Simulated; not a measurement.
**Na2Au (I4/mcm): from the first guess to the electronic structure**

Aim: bring Na2Au (I4/mcm) to zero pressure, then compute its bands, density of states and charges.

Program: an electronic-structure code. Level of theory: DFT r²SCAN, scalar-relativistic, plane waves, PAW (the target; the first runs use scalar-relativistic PBE). These are calculated values, not measurements.

1 further run of the same task is left out (it didn't finish). Runs told in other sessions of the task aren't counted.

**Measured values to compare with.**

From “Na-Au intermetallic compounds formed under high pressure at room temperature”, 2011, arxiv:1107.1193, for a bulk crystal of Na2Au: lattice constant a 7.415 ± 0.005 Å; lattice constant c 5.522 ± 0.005 Å.

The runs below are set against these values where they give the same quantity.

## (1) The structure to begin with

The structure is tetragonal, space group I4/mcm (No. 140). Conventional cell: a = 7.442 Å, b = 7.442 Å, c = 5.540 Å, α = 90.00°, β = 90.00°, γ = 90.00°. Na (site symmetry m2m) is surrounded by 4 Au at 3.13 Å and 3 Na at 3.33 to 3.38 Å. Around Au (site symmetry 422) lie 2 Au at 2.77 Å and 8 Na at 3.13 Å.

Coordinates:

```cif
data_structure
_symmetry_space_group_name_H-M 'P 1'
_symmetry_Int_Tables_number 1
_cell_length_a 5.9467
_cell_length_b 5.9467
_cell_length_c 5.9467
_cell_angle_alpha 102.533
_cell_angle_beta 102.533
_cell_angle_gamma 124.471
_cell_volume 153.41
loop_
_atom_site_label
_atom_site_type_symbol
_atom_site_fract_x
_atom_site_fract_y
_atom_site_fract_z
_atom_site_occupancy
Na1 Na 0.15800 0.65800 0.81600 1
Na2 Na 0.65800 0.84200 0.50000 1
Na3 Na 0.84200 0.34200 0.18400 1
Na4 Na 0.34200 0.15800 0.50000 1
Au1 Au 0.75000 0.75000 0.00000 1
Au2 Au 0.25000 0.25000 0.00000 1
```

## (2) Relaxing cell and atoms (PBE, 4×4×4 mesh)

Contents of input.yaml:

```yaml
crystal:
  lattice:
    - [-3.7208206885, 3.7208206885, 2.7701728249]
    - [3.7208206885, -3.7208206885, 2.7701728249]
    - [3.7208206885, 3.7208206885, -2.7701728249]
  atoms:
    - { symbol: Na, position: [0.158, 0.658, 0.816] }
    - { symbol: Na, position: [0.658, 0.842, 0.5] }
    - { symbol: Na, position: [0.842, 0.342, 0.184] }
    - { symbol: Na, position: [0.342, 0.158, 0.5] }
    - { symbol: Au, position: [0.75, 0.75, 0.0] }
    - { symbol: Au, position: [0.25, 0.25, 0.0] }
basis:
  ecutwfc: 420
  ecutrho_ratio: 4
kpoints:
  mp_grid: { grid: [4, 4, 4] }
hamiltonian:
  xc: pbe
scf:
  occupations: { method: gaussian, width: 0.05 }
output:
  forces: true
  stress: true
  eigenvalues: true
relax:
  f_tol: 0.03
  max_steps: 60
  cell: { stress_tol: 0.3 }
```

Launch:

```
$ dft run input.yaml --threads 4 --pin off --max-ram 7168MiB --backend cpu --events-out ev --progress --plain --runs-dir out
```

Standard output (excerpt; [...] marks lines left out):

```text
Warning: RAYON_NUM_THREADS=4 ignored (pool sized by the plan → 4); use --threads N
[...]
Pseudopotentials: kind: paw
Pseudopotential: Na, paw, valence charge 9, recommended cutoff 420 eV (normal), Na.paw
Pseudopotential: Au, paw, valence charge 19, recommended cutoff 420 eV (normal), Au.paw
Functional definition: PBE
[...]
Crystal: 6 atoms, lattice volume = 153.407 Å³
Basis set: ecut = 420 eV, 2993 PW (Γ), exchange–correlation on 80×80×80 points (8 copies of the dense FFT grid, shifted against one another)
Bands: 45, of which v1, the nominal top of the filled ones, is band 37 counted from 1 (36 counted from 0)
Symmetry: 16 space group operations
Space group: I4/mcm (ITA 140), of the structure as read, at distance tolerance 5.4e-5 Å
k-points: 13 of 64
[...]
SCF iter   1: F=—  HF=-32246.078114 eV  |F-HF|=—  |Δ(HF+E_count)|=         —  Δρ=1.47e-3  dr2=3.69e-3  ethr=1.77e-3  ⟨swp⟩=7.4  Hψ=2223  notcnv=0  defer=3
[...]
relax step   1: F+E_penalty+E_count = -32246.07935330 eV  Δ(F+E_penalty+E_count) = +0.000e0 eV  max|allowed force component| = 1.629e-1 eV/Å  Δτ_max = 0.0000 Å  P = -0.157 GPa  Ω = 153.407 Å³  (7 SCF iters, dr2 threshold 1.00e-7 eV, accepted)
[...]
E sigma→0 (E₀):  -32246.136160 eV
Entropy (-TS):   -0.004528 eV (-0.755 meV/atom)
Fermi energy:    6.463237 eV
[...]
--- Forces (eV/Å), atoms counted from 1 ---
  atom   1  Na     0.00699154     0.00699154     0.00000000
  atom   2  Na    -0.00699154     0.00699154     0.00000000
  atom   3  Na    -0.00699154    -0.00699154     0.00000000
  atom   4  Na     0.00699154    -0.00699154     0.00000000
  atom   5  Au     0.00000000     0.00000000     0.00000000
  atom   6  Au     0.00000000     0.00000000     0.00000000
[...]
--- Stress (GPa, compression-positive) ---
        0.034979       0.000000      -0.000000
        0.000000       0.034979      -0.000000
        0.000000       0.000000      -0.012338
  P = ⅓ Tr σ = 0.0192 GPa (0.192 kbar)
--- Band table (eV; the first three rows and the last of 13) ---
[...]
--- Relaxed structure (3 steps of the walk, 3 accepted, 1 SCFs on fresh bases) ---
  F+E_penalty+E_count = -32246.13842398 eV   max|allowed force component| = 6.992e-3 eV/Å   (the final SCF, on the basis selected at the relaxed cell)
  cell:  # Å, volume = 155.2091 Å³
    - [-3.755832044554146, 3.755832044554146, 2.7507099236785995]
    - [3.755832044554146, -3.755832044554146, 2.7507099236785995]
    - [3.755832044554146, 3.755832044554146, -2.7507099236785995]
  atoms:
    - { symbol: Na, position: [0.16896612163357344, 0.6689661216335736, 0.8379322432671469] }
    - { symbol: Na, position: [0.6689661216335736, 0.8310338783664267, 0.5] }
    - { symbol: Na, position: [0.8310338783664266, 0.3310338783664266, 0.16206775673285326] }
    - { symbol: Na, position: [0.3310338783664266, 0.16896612163357339, 0.5] }
    - { symbol: Au, position: [0.75, 0.75, -1.554068865629872e-19] }
    - { symbol: Au, position: [0.25, 0.25, -1.5540688656298715e-19] }
```

It took 5.2 s on 4 threads of Arm Neoverse V2, shared host; peak memory 0.49 GiB.

How the relaxation went:

```
step  energy from step 1 (meV/atom)  largest force component (eV/Å)  pressure (GPa)  volume (Å³/atom)
   1                            0.0                           0.163           -0.16            25.568
   2                           -7.6                           0.074            0.14            25.587
   3                           -9.8                           0.007            0.02            25.868
   4                           -9.8                           0.007            0.02            25.868
```

Step 1 is the start. Step 4 repeats the geometry before it on a plane-wave basis chosen anew for the final cell, which leaves the energy as it was.

This gives: volume 25.868 Å³/atom, pressure 0.02 GPa, metallic.

## (3) First run at r²SCAN

Contents of input.yaml:

```yaml
crystal:
  lattice:
    - [-3.7558320446, 3.7558320446, 2.7507099237]
    - [3.7558320446, -3.7558320446, 2.7507099237]
    - [3.7558320446, 3.7558320446, -2.7507099237]
  atoms:
    - { symbol: Na, position: [0.1689661216, 0.6689661216, 0.8379322433] }
    - { symbol: Na, position: [0.6689661216, 0.8310338784, 0.5] }
    - { symbol: Na, position: [0.8310338784, 0.3310338784, 0.1620677567] }
    - { symbol: Na, position: [0.3310338784, 0.1689661216, 0.5] }
    - { symbol: Au, position: [0.75, 0.75, 0.0] }
    - { symbol: Au, position: [0.25, 0.25, 0.0] }
basis:
  ecutwfc: 500
  ecutrho_ratio: 4
kpoints:
  mp_grid: { grid: [6, 6, 6] }
hamiltonian:
  xc: r2scan
scf:
  occupations: { method: gaussian, width: 0.05 }
output:
  forces: true
  stress: true
  eigenvalues: true
relax:
  f_tol: 0.02
  max_steps: 40
  cell: { stress_tol: 0.2, fix: [volume] }
```

Launch:

```
$ dft run input.yaml --threads 4 --pin off --max-ram 7168MiB --backend cpu --events-out ev --progress --plain --runs-dir out
```

Standard output (excerpt; [...] marks lines left out):

```text
Warning: RAYON_NUM_THREADS=4 ignored (pool sized by the plan → 4); use --threads N
[...]
[... 1 set-up line as earlier in the session ...]
Pseudopotential: Na, paw, valence charge 9, recommended cutoff 500 eV (meta_gga), Na.paw
Pseudopotential: Au, paw, valence charge 19, recommended cutoff 500 eV (meta_gga), Au.paw
Functional definition: r2SCAN
[...]
Crystal: 6 atoms, lattice volume = 155.209 Å³
Basis set: ecut = 500 eV, 3919 PW (Γ), exchange–correlation on 180×180×180 points (64 copies of the dense FFT grid, shifted against one another)
Bands: 45, of which v1, the nominal top of the filled ones, is band 37 counted from 1 (36 counted from 0)
[... 2 set-up lines as earlier in the session ...]
k-points: 30 of 216
[...]
  P = ⅓ Tr σ = -0.8520 GPa (-8.520 kbar)
--- Band table (eV; the first three rows and the last of 30) ---
[...]
--- Relaxed structure (3 steps of the walk, 3 accepted, 1 SCFs on fresh bases) ---
  F+E_penalty+E_count = -32283.18737259 eV   max|allowed force component| = 8.436e-4 eV/Å   (the final SCF, on the basis selected at the relaxed cell)
  cell:  # Å, volume = 155.2091 Å³
    - [-3.726448567295019, 3.726448567295019, 2.794260280049227]
    - [3.726448567295019, -3.726448567295019, 2.794260280049227]
    - [3.726448567295019, 3.726448567295019, -2.794260280049227]
  atoms:
    - { symbol: Na, position: [0.17539620573362041, 0.6753962057336206, 0.8507924114672409] }
    - { symbol: Na, position: [0.6753962057336205, 0.8246037942663798, 0.5000000000000001] }
    - { symbol: Na, position: [0.8246037942663798, 0.3246037942663797, 0.14920758853275928] }
    - { symbol: Na, position: [0.3246037942663797, 0.17539620573362041, 0.5000000000000001] }
    - { symbol: Au, position: [0.75, 0.75, -1.53958204678058e-19] }
    - { symbol: Au, position: [0.25000000000000006, 0.25000000000000006, -1.53958204678058e-19] }
```

Run time: 25 s. Hardware: 4 threads of Arm Neoverse V2, shared host; peak memory 0.95 GiB.

Relaxation path:

```
step  energy from step 1 (meV/atom)  largest force component (eV/Å)  pressure (GPa)  volume (Å³/atom)
   1                            0.0                           0.074           -0.80            25.868
   2                           -3.5                           0.039           -0.93            25.868
   3                           -4.1                           0.001           -0.85            25.868
   4                           -4.2                           0.001           -0.85            25.868
```

Step 1 is the start. Step 4 repeats the geometry before it on a plane-wave basis chosen anew for the final cell, which leaves the energy as it was.

Result: volume 25.868 Å³/atom, pressure -0.85 GPa, no gap.

## (4) Next volume: 25.721 Å³/atom, shape and atoms relaxed

Contents of input.yaml:

```yaml
crystal:
  lattice:
    - [-3.7193797351, 3.7193797351, 2.7889597488]
    - [3.7193797351, -3.7193797351, 2.7889597488]
    - [3.7193797351, 3.7193797351, -2.7889597488]
  atoms:
    - { symbol: Na, position: [0.1753962057, 0.6753962057, 0.8507924115] }
    - { symbol: Na, position: [0.6753962057, 0.8246037943, 0.5] }
    - { symbol: Na, position: [0.8246037943, 0.3246037943, 0.1492075885] }
    - { symbol: Na, position: [0.3246037943, 0.1753962057, 0.5] }
    - { symbol: Au, position: [0.75, 0.75, 0.0] }
    - { symbol: Au, position: [0.25, 0.25, 0.0] }
basis:
  ecutwfc: 500
  ecutrho_ratio: 4
kpoints:
  mp_grid: { grid: [6, 6, 6] }
hamiltonian:
  xc: r2scan
scf:
  occupations: { method: gaussian, width: 0.05 }
output:
  forces: true
  stress: true
  eigenvalues: true
relax:
  f_tol: 0.01
  max_steps: 40
  cell: { stress_tol: 0.1, fix: [volume] }
```

Launch:

```
$ dft run input.yaml --threads 4 --pin off --max-ram 7168MiB --backend cpu --events-out ev --progress --plain --runs-dir out
```

Standard output (excerpt; [...] marks lines left out):

```text
Warning: RAYON_NUM_THREADS=4 ignored (pool sized by the plan → 4); use --threads N
[...]
[... 4 set-up lines as earlier in the session ...]
[...]
Crystal: 6 atoms, lattice volume = 154.327 Å³
Basis set: ecut = 500 eV, 3863 PW (Γ), exchange–correlation on 180×180×180 points (64 copies of the dense FFT grid, shifted against one another)
Bands: 45, of which v1, the nominal top of the filled ones, is band 37 counted from 1 (36 counted from 0)
[... 2 set-up lines as earlier in the session ...]
k-points: 30 of 216
[...]
       -0.000000      -0.748632      -0.000000
        0.000000      -0.000000      -0.606788
  P = ⅓ Tr σ = -0.7014 GPa (-7.014 kbar)
--- Band table (eV; the first three rows and the last of 30) ---
[...]
--- Relaxed structure (1 steps of the walk, 1 accepted, 1 SCFs on fresh bases) ---
  F+E_penalty+E_count = -32283.19164293 eV   max|allowed force component| = 2.364e-3 eV/Å   (the final SCF, on the basis selected at the relaxed cell)
  cell:  # Å, volume = 154.3275 Å³
    - [-3.7193797351, 3.7193797351, 2.7889597488]
    - [3.7193797351, -3.7193797351, 2.7889597488]
    - [3.7193797351, 3.7193797351, -2.7889597488]
  atoms:
    - { symbol: Na, position: [0.175396205725, 0.6753962057250001, 0.85079241145] }
    - { symbol: Na, position: [0.6753962057249999, 0.824603794275, 0.5] }
    - { symbol: Na, position: [0.824603794275, 0.32460379427499997, 0.14920758854999996] }
    - { symbol: Na, position: [0.324603794275, 0.17539620572499998, 0.5] }
    - { symbol: Au, position: [0.7499999999999999, 0.7499999999999999, 0.0] }
    - { symbol: Au, position: [0.24999999999999997, 0.24999999999999997, 0.0] }
```

Run time: 13 s. Hardware: 4 threads of Arm Neoverse V2, shared host; peak memory 0.94 GiB.

How the relaxation went:

```
step  energy from step 1 (meV/atom)  largest force component (eV/Å)  pressure (GPa)  volume (Å³/atom)
   1                            0.0                           0.002           -0.70            25.721
   2                            0.0                           0.002           -0.70            25.721
```

Step 1 is the start. Step 2 repeats the geometry before it on a plane-wave basis chosen anew for the final cell, which leaves the energy as it was. The run keeps the 16 symmetry operations that it found, so it can't reach a distortion that breaks them.

In short: volume 25.721 Å³/atom, pressure -0.70 GPa, metallic.

## (5) Volume 25.092 Å³/atom, shape and atoms relaxed

input.yaml: that of step 4 with these lines changed.

```diff
@@ -2,7 +2,7 @@
   lattice:
-    - [-3.7193797351, 3.7193797351, 2.7889597488]
-    - [3.7193797351, -3.7193797351, 2.7889597488]
-    - [3.7193797351, 3.7193797351, -2.7889597488]
+    - [-3.6888205535, 3.6888205535, 2.7660450874]
+    - [3.6888205535, -3.6888205535, 2.7660450874]
+    - [3.6888205535, 3.6888205535, -2.7660450874]
   atoms:
-    - { symbol: Na, position: [0.1753962057, 0.6753962057, 0.8507924115] }
+    - { symbol: Na, position: [0.1753962057, 0.6753962057, 0.8507924114] }
     - { symbol: Na, position: [0.6753962057, 0.8246037943, 0.5] }
```

Launch:

```
$ dft run input.yaml --threads 4 --pin off --max-ram 7168MiB --backend cpu --events-out ev --progress --plain --runs-dir out
```

Standard output (excerpt; [...] marks lines left out):

```text
Warning: RAYON_NUM_THREADS=4 ignored (pool sized by the plan → 4); use --threads N
[...]
[... 4 set-up lines as earlier in the session ...]
[...]
Crystal: 6 atoms, lattice volume = 150.555 Å³
Basis set: ecut = 500 eV, 3791 PW (Γ), exchange–correlation on 180×180×180 points (64 copies of the dense FFT grid, shifted against one another)
Bands: 45, of which v1, the nominal top of the filled ones, is band 37 counted from 1 (36 counted from 0)
[... 1 set-up line as earlier in the session ...]
Space group: I4/mcm (ITA 140), of the structure as read, at distance tolerance 5.3e-5 Å
k-points: 30 of 216
[...]
  P = ⅓ Tr σ = -0.0913 GPa (-0.913 kbar)
--- Band table (eV; the first three rows and the last of 30) ---
[...]
--- Relaxed structure (2 steps of the walk, 2 accepted, 1 SCFs on fresh bases) ---
  F+E_penalty+E_count = -32283.20171941 eV   max|allowed force component| = 6.687e-3 eV/Å   (the final SCF, on the basis selected at the relaxed cell)
  cell:  # Å, volume = 150.5547 Å³
    - [-3.6805725725892318, 3.6805725725892318, 2.7784561182777523]
    - [3.6805725725892318, -3.6805725725892318, 2.7784561182777523]
    - [3.6805725725892318, 3.6805725725892318, -2.7784561182777523]
  atoms:
    - { symbol: Na, position: [0.17467682478237612, 0.6746768247823762, 0.8493536495647521] }
    - { symbol: Na, position: [0.6746768247823761, 0.8253231752176238, 0.5] }
    - { symbol: Na, position: [0.8253231752176238, 0.3253231752176239, 0.15064635043524774] }
    - { symbol: Na, position: [0.32532317521762394, 0.17467682478237603, 0.5] }
    - { symbol: Au, position: [0.7499999999999999, 0.7499999999999999, -9.310641674053434e-18] }
    - { symbol: Au, position: [0.24999999999999997, 0.24999999999999997, -9.310641674053434e-18] }
```

Run time: 19 s. Hardware: 4 threads of Arm Neoverse V2, shared host; peak memory 0.94 GiB.

Step by step:

```
step  energy from step 1 (meV/atom)  largest force component (eV/Å)  pressure (GPa)  volume (Å³/atom)
   1                            0.0                           0.017            0.01            25.092
   2                           -0.3                           0.007           -0.09            25.092
   3                           -0.3                           0.007           -0.09            25.092
```

Step 1 is the start. Step 3 repeats the geometry before it on a plane-wave basis chosen anew for the final cell, which leaves the energy as it was. The run keeps the 16 symmetry operations that it found, so it can't reach a distortion that breaks them.

Result: volume 25.092 Å³/atom, pressure -0.09 GPa, no gap.

## (6) Next volume: 25.005 Å³/atom, shape and atoms relaxed

Contents of input.yaml:

```yaml
crystal:
  lattice:
    - [-3.6763061801, 3.6763061801, 2.775235428]
    - [3.6763061801, -3.6763061801, 2.775235428]
    - [3.6763061801, 3.6763061801, -2.775235428]
  atoms:
    - { symbol: Na, position: [0.1746768248, 0.6746768248, 0.8493536496] }
    - { symbol: Na, position: [0.6746768248, 0.8253231752, 0.5] }
    - { symbol: Na, position: [0.8253231752, 0.3253231752, 0.1506463504] }
    - { symbol: Na, position: [0.3253231752, 0.1746768248, 0.5] }
    - { symbol: Au, position: [0.75, 0.75, 0.0] }
    - { symbol: Au, position: [0.25, 0.25, 0.0] }
basis:
  ecutwfc: 500
  ecutrho_ratio: 4
kpoints:
  mp_grid: { grid: [6, 6, 6] }
hamiltonian:
  xc: r2scan
scf:
  occupations: { method: gaussian, width: 0.05 }
output:
  forces: true
  stress: true
  eigenvalues: true
relax:
  f_tol: 0.01
  max_steps: 40
  cell: { stress_tol: 0.1, fix: [volume] }
```

Launch:

```
$ dft run input.yaml --threads 4 --pin off --max-ram 7168MiB --backend cpu --events-out ev --progress --plain --runs-dir out
```

Standard output (excerpt; [...] marks lines left out):

```text
Warning: RAYON_NUM_THREADS=4 ignored (pool sized by the plan → 4); use --threads N
[...]
[... 4 set-up lines as earlier in the session ...]
[...]
Crystal: 6 atoms, lattice volume = 150.032 Å³
Basis set: ecut = 500 eV, 3807 PW (Γ), exchange–correlation on 180×180×180 points (64 copies of the dense FFT grid, shifted against one another)
Bands: 45, of which v1, the nominal top of the filled ones, is band 37 counted from 1 (36 counted from 0)
[... 2 set-up lines as earlier in the session ...]
k-points: 30 of 216
[...]
       -0.016914       0.000000      -0.000000
        0.000000      -0.016914       0.000000
        0.000000       0.000000       0.074589
  P = ⅓ Tr σ = 0.0136 GPa (0.136 kbar)
--- Band table (eV; the first three rows and the last of 30) ---
[...]
--- Relaxed structure (1 steps of the walk, 1 accepted, 1 SCFs on fresh bases) ---
  F+E_penalty+E_count = -32283.20184837 eV   max|allowed force component| = 8.856e-3 eV/Å   (the final SCF, on the basis selected at the relaxed cell)
  cell:  # Å, volume = 150.0317 Å³
    - [-3.6763061801, 3.6763061801, 2.775235428]
    - [3.6763061801, -3.6763061801, 2.775235428]
    - [3.6763061801, 3.6763061801, -2.775235428]
  atoms:
    - { symbol: Na, position: [0.17467682479999996, 0.6746768248, 0.8493536496] }
    - { symbol: Na, position: [0.6746768247999999, 0.8253231751999999, 0.5] }
    - { symbol: Na, position: [0.8253231751999999, 0.32532317519999987, 0.15064635039999993] }
    - { symbol: Na, position: [0.3253231751999999, 0.17467682479999996, 0.5] }
    - { symbol: Au, position: [0.7499999999999999, 0.7499999999999999, 0.0] }
    - { symbol: Au, position: [0.25, 0.25, 0.0] }
```

Wall time 13 s (4 threads of Arm Neoverse V2, shared host); peak memory 0.93 GiB.

Relaxation path:

```
step  energy from step 1 (meV/atom)  largest force component (eV/Å)  pressure (GPa)  volume (Å³/atom)
   1                            0.0                           0.009            0.01            25.005
   2                            0.0                           0.009            0.01            25.005
```

Step 1 is the start. Step 2 repeats the geometry before it on a plane-wave basis chosen anew for the final cell, which leaves the energy as it was.

In short: volume 25.005 Å³/atom, pressure 0.01 GPa, no gap.

## (7) The way to zero pressure

```
step   level   mesh       relaxed  volume (Å³/atom)  pressure (GPa)
   2     PBE  4×4×4           all            25.868            0.02
   3  r²SCAN  6×6×6  shape, atoms            25.868           -0.85
   4  r²SCAN  6×6×6  shape, atoms            25.721           -0.70
   5  r²SCAN  6×6×6  shape, atoms            25.092           -0.09
   6  r²SCAN  6×6×6  shape, atoms            25.005            0.01
```

How the cell compares, before and after:

| cell as typed | before | after | change |
| --- | --- | --- | --- |
| a (Å) | 5.947 | 5.893 | -0.9 % |
| b (Å) | 5.947 | 5.893 | -0.9 % |
| c (Å) | 5.947 | 5.893 | -0.9 % |
| α (°) | 102.53 | 102.81 | +0.28° |
| β (°) | 102.53 | 102.81 | +0.28° |
| γ (°) | 124.47 | 123.81 | -0.66° |
| volume (Å³/atom) | 25.568 | 25.005 | -2.2 % |
| shortest distance (Å) | 2.770 | 2.775 | +0.2 % |
| space group | I4/mcm | I4/mcm | same |

(Part 1 of 2 ends here.)
